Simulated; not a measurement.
# NbN: response to strain

NbN is deformed so: equal xy, yz and zx engineering shear strains of +1 %. What stress and forces result, by LAPW, PAW and all-electron datasets made for the crystal?

Program: an electronic-structure code. Level of theory: DFT LDA, scalar-relativistic. These are calculated values, not measurements.

## (1) The system as given

Symmetry: Fm-3m, No. 225, cubic system. The conventional cell has a = 4.389 Å, b = 4.389 Å, c = 4.389 Å, α = 90.00°, β = 90.00°, γ = 90.00°. Nb (site symmetry m-3m) has 6 N at 2.19 Å as nearest neighbours. Around N (site symmetry m-3m) lie 6 Nb at 2.19 Å.

Coordinates:

```cif
data_structure
_symmetry_space_group_name_H-M 'P 1'
_symmetry_Int_Tables_number 1
_cell_length_a 3.1035
_cell_length_b 3.1035
_cell_length_c 3.1035
_cell_angle_alpha 60.000
_cell_angle_beta 60.000
_cell_angle_gamma 60.000
_cell_volume 21.14
loop_
_atom_site_label
_atom_site_type_symbol
_atom_site_fract_x
_atom_site_fract_y
_atom_site_fract_z
_atom_site_occupancy
Nb1 Nb 0.50000 0.50000 0.50000 1
N1 N 0.00000 0.00000 0.00000 1
```

Atoms are numbered in the order of the input: Nb1, N2.

## (2) The deformed structure

Space group Fm-3m before, R-3m after.

## (3) Full-potential LAPW

input.yaml

```yaml
crystal:
  lattice:
    - [0.021945, 2.2054725, 2.2054725]
    - [2.2054725, 0.021945, 2.2054725]
    - [2.2054725, 2.2054725, 0.021945]
  atoms:
    - { symbol: Nb, position: [0.5, 0.5, 0.5] }
    - { symbol: "N", position: [0.0, 0.0, 0.0] }
kpoints:
  mp_grid: { grid: [13, 13, 13] }
  band_path:
    path:
      - [0.0, 0.0, 0.0]
      - [0.5, 0.5, 0.5]
      - [0.247543133, 0.5, 0.752456867]
      - [-0.247543133, 0.247543133, 0.5]
      - [0.0, 0.0, 0.5]
      - [0.0, 0.0, 0.0]
      - [-0.3737715665, 0.0, 0.3737715665]
      - [0.0, 0.3737715665, 0.6262284335]
      - [0.0, 0.5, 0.5]
    npoints: 5
scf:
  occupations: { method: fermi_dirac, width: 0.08 }
hamiltonian:
  xc: lda
  pseudopotentials: { kind: all_electron, lapw: { basis_error: 0.00025 } }
output:
  forces: true
  stress: true
  eigenvalues: true
```

Launch:

```sh
$ dft run input.yaml --threads 1 --pin off --max-ram 3072MiB --backend cpu --events-out ev --progress --plain --runs-dir out
```

Standard output (excerpt; [...] marks lines left out):

```text
LAPW: plane waves up to 9.778 Å⁻¹, error target 2.5e-4 eV per atom; small_component_spin mean_spin; N in spheres of 1.004 Å, 7 of its electrons in bands, Dirac shells []; Nb in spheres of 1.191 Å, 31 of its electrons in bands, Dirac shells []
[...]
Pseudopotentials: kind: all_electron
Pseudopotential: Nb, LAPW, valence charge 31, Koelling and Harmon's equation, gaussian nucleus
Pseudopotential: N, LAPW, valence charge 7, Koelling and Harmon's equation, gaussian nucleus
Functional definition: SPW92
[...]
Crystal: 2 atoms, lattice volume = 21.135 Å³
Basis set: ecut = 364.27669763734013 eV, 331 PW (Γ), exchange–correlation at level 2
Bands: 23, of which v1, the nominal top of the filled ones, is band 19 counted from 1 (18 counted from 0)
Symmetry: 12 space group operations
Space group: R-3m (ITA 166), of the structure as read, at distance tolerance 2.8e-5 Å
k-points: 231 of 2197
[...]
SCF iter   1: F=—  HF=-105322.025376 eV  |F-HF|=—  |Δ(HF+E_count)|=         —  Δρ=1.64e-1  dr2=6.97e0  ethr=1.83e-2  ⟨swp⟩=2.0  Hψ=64326  notcnv=0
[...]
the basis was enlarged: its passes take 285.5 KiB over the memory plan, 1 of 1 planned eigensolver slots
[...]
SCF iter   9: F=-105318.664127 eV  HF=-105318.664127 eV  |F-HF|=3.63e-8  |Δ(HF+E_count)|=   4.98e-7  Δρ=1.62e-5  dr2=4.89e-8  ethr=4.68e-9  ⟨swp⟩=2.0  Hψ=17446  notcnv=0
[...]
NSCF: frozen V_eff on 41 k-points
SCF converged after 9 iterations
Free energy (F): -105318.664127 eV
[...]
E sigma→0 (E₀):  -105318.655394 eV
Entropy (-TS):   -0.017466 eV (-8.733 meV/atom)
Fermi energy:    22.253106 eV
[...]
--- Forces (eV/Å), atoms counted from 1 ---
  atom   1  Nb     0.00000000    -0.00000000     0.00000000
  atom   2  N     -0.00000000    -0.00000000     0.00000000
[...]
--- Stress (GPa, compression-positive) ---
       -7.625853      -0.927312      -0.927312
       -0.927312      -7.625853      -0.927312
       -0.927312      -0.927312      -7.625853
  P = ⅓ Tr σ = -7.6259 GPa (-76.259 kbar)
--- Band table (eV; the first three rows and the last of 231) ---
[...]
```

It took 38 s on 1 thread of Intel Xeon 6975P-C (Granite Rapids), shared host; peak memory 0.92 GiB.

Result: pressure -7.63 GPa; no gap.

## (4) Frozen-core PAW

input.yaml

```yaml
crystal:
  lattice:
    - [0.021945, 2.2054725, 2.2054725]
    - [2.2054725, 0.021945, 2.2054725]
    - [2.2054725, 2.2054725, 0.021945]
  atoms:
    - { symbol: Nb, position: [0.5, 0.5, 0.5] }
    - { symbol: "N", position: [0.0, 0.0, 0.0] }
kpoints:
  mp_grid: { grid: [13, 13, 13] }
scf:
  occupations: { method: fermi_dirac, width: 0.08 }
hamiltonian:
  xc: lda
  pseudopotentials: { kind: paw }
output:
  forces: true
  stress: true
  eigenvalues: true
  efg: { contact_densities: true }
```

Launch:

```sh
$ dft run input.yaml --threads 1 --pin off --max-ram 3072MiB --backend cpu --events-out ev --progress --plain --runs-dir out
```

Standard output (excerpt; [...] marks lines left out):

```text
Nb: output.efg is read without spin–orbit coupling, which moves field gradients at and beside such atoms by some per cent and up to a factor of two; PAW files take it under magnetization.noncollinear and magnetization.spin_orbit
[...]
Pseudopotentials: kind: paw
Pseudopotential: Nb, paw, valence charge 13, recommended cutoff 420 eV (normal)
Pseudopotential: N, paw, valence charge 5, recommended cutoff 420 eV (normal)
[... 1 set-up line as earlier in the session ...]
[...]
Crystal: 2 atoms, lattice volume = 21.135 Å³
Basis set: ecut = 420 eV, 411 PW (Γ)
Bands: 13, of which v1, the nominal top of the filled ones, is band 9 counted from 1 (8 counted from 0)
[... 2 set-up lines as earlier in the session ...]
k-points: 231 of 2197
[...]
  atom   1  Nb     0.00000000     0.00000000    -0.00000000
  atom   2  N      0.00000000    -0.00000000    -0.00000000
[...]
--- Stress (GPa, compression-positive) ---
       -7.604310      -0.919482      -0.919482
       -0.919482      -7.604310      -0.919482
       -0.919482      -0.919482      -7.604310
  P = ⅓ Tr σ = -7.6043 GPa (-76.043 kbar)
--- PAW observables at the nuclei: V_zz in 10²¹ V/m², potentials from the cell's mean, atoms counted from 1 ---
  atom   1  Nb V_zz =    +0.065363   η = 0.0000   by run symmetry: allowed
            electrostatic potential = -6145.861689 V   contact ρ = 538564.898856 e/Å³
  atom   2  N  V_zz =    +0.073399   η = 0.0000   by run symmetry: allowed
            electrostatic potential = -526.119979 V   contact ρ = 1390.698538 e/Å³
--- Band table (eV; the first three rows and the last of 231) ---
  k-point 0: bands = ["-35.8584", "-11.5951", "-11.5597", "-11.5597", "2.9291", "16.9709", "17.0542", "17.0542", "18.1888", "18.3989", "18.3989", "20.1908", "20.1908", "23.7150", "29.7428", "43.0552", "43.2362"]
[...]
```

It took 3.3 s on 1 thread of Intel Xeon 6975P-C (Granite Rapids), shared host; peak memory 0.41 GiB.

Read from it: pressure -7.60 GPa; no gap; Vzz Nb1 0.07 (η = 0.00), N2 0.07 (η = 0.00) (10²¹ V/m²).

## (5) All-electron PAW on datasets made for the crystal

Changes to input.yaml since step 4:

```diff
@@ -14,3 +14,3 @@
   xc: lda
-  pseudopotentials: { kind: paw }
+  pseudopotentials: { kind: all_electron, datasets: crystal }
 output:
```

Launch:

```sh
$ dft run input.yaml --threads 1 --pin off --max-ram 3072MiB --backend cpu --events-out ev --progress --plain --runs-dir out
```

Standard output (excerpt; [...] marks lines left out):

```text
[...]
band count auto-derived: 15 (N_el = 18.0; filled up to band 9; 13 by the electrons, moments and atoms)
Nb: output.efg is read without spin–orbit coupling, which moves field gradients at and beside such atoms by some per cent and up to a factor of two; PAW files take it under magnetization.noncollinear and magnetization.spin_orbit
[...]
[... 1 set-up line as earlier in the session ...]
Pseudopotential: Nb, paw, valence charge 13, recommended cutoff 360 eV (normal), Koelling and Harmon's equation, gaussian nucleus
Pseudopotential: N, paw, valence charge 5, recommended cutoff 360 eV (normal), Koelling and Harmon's equation, gaussian nucleus
[... 1 set-up line as earlier in the session ...]
[...]
Crystal: 2 atoms, lattice volume = 21.135 Å³
Basis set: ecut = 360 eV, 331 PW (Γ)
Bands: 15, of which v1, the nominal top of the filled ones, is band 9 counted from 1 (8 counted from 0)
[... 1 set-up line as earlier in the session ...]
[...]
--- Forces (eV/Å), atoms counted from 1 ---
  atom   1  Nb    -0.00000000     0.00000000    -0.00000000
  atom   2  N      0.00000000    -0.00000000    -0.00000000
[...]
--- Stress (GPa, compression-positive) ---
       -7.627542      -0.927077      -0.927077
       -0.927077      -7.627542      -0.927077
       -0.927077      -0.927077      -7.627542
  P = ⅓ Tr σ = -7.6275 GPa (-76.275 kbar)
--- PAW observables at the nuclei: V_zz in 10²¹ V/m², potentials from the cell's mean, atoms counted from 1 ---
  atom   1  Nb V_zz =    +0.064171   η = 0.0000   by run symmetry: allowed
            electrostatic potential = -6141.792200 V   contact ρ = 538613.907174 e/Å³
  atom   2  N  V_zz =    +0.072344   η = 0.0000   by run symmetry: allowed
            electrostatic potential = -524.054320 V   contact ρ = 1390.955040 e/Å³
--- Band table (eV; the first three rows and the last of 231) ---
  k-point 0: bands = ["-33.9633", "-9.6952", "-9.6598", "-9.6598", "4.8214", "18.8587", "18.9426", "18.9426", "20.0759", "20.2862", "20.2862", "22.0761", "22.0761", "25.6122"]
[...]
```

Wall time 10 s (1 thread of Intel Xeon 6975P-C (Granite Rapids), shared host); peak memory 0.6 GiB.

Result: pressure -7.63 GPa; no gap; Vzz Nb1 0.06 (η = 0.00), N2 0.07 (η = 0.00) (10²¹ V/m²).

## (6) Stress and forces compared

Stress (GPa, compression positive):

| method | xx | yy | zz | yz | xz | xy |
| --- | --- | --- | --- | --- | --- | --- |
| LAPW | -7.63 | -7.63 | -7.63 | -0.93 | -0.93 | -0.93 |
| PAW | -7.60 | -7.60 | -7.60 | -0.92 | -0.92 | -0.92 |
| crystal datasets | -7.63 | -7.63 | -7.63 | -0.93 | -0.93 | -0.93 |

| method | pressure (GPa) | Vzz Nb1 (10²¹ V/m²) | Vzz N2 (10²¹ V/m²) | SCF cycles, all passes |
| --- | --- | --- | --- | --- |
| LAPW | -7.63 | – | – | 9 |
| PAW | -7.60 | 0.07 | 0.07 | 6 |
| crystal datasets | -7.63 | 0.06 | 0.07 | 8 |

## (7) What came out

| quantity | value |
| --- | --- |
| pressure | LAPW -7.63, PAW -7.60, crystal datasets -7.63 GPa |
| largest shear or deviatoric stress (LAPW) | 0.93 GPa |

**Reading.** The largest part of the stress beyond the pressure is 0.93 GPa in size; the atoms are carried along and not relaxed. No run of the undeformed cell stands beside it, so the pressure holds what the given cell had before the change. PAW: stress within 0.02 GPa of LAPW. Crystal datasets: stress within 0.01 GPa of LAPW.
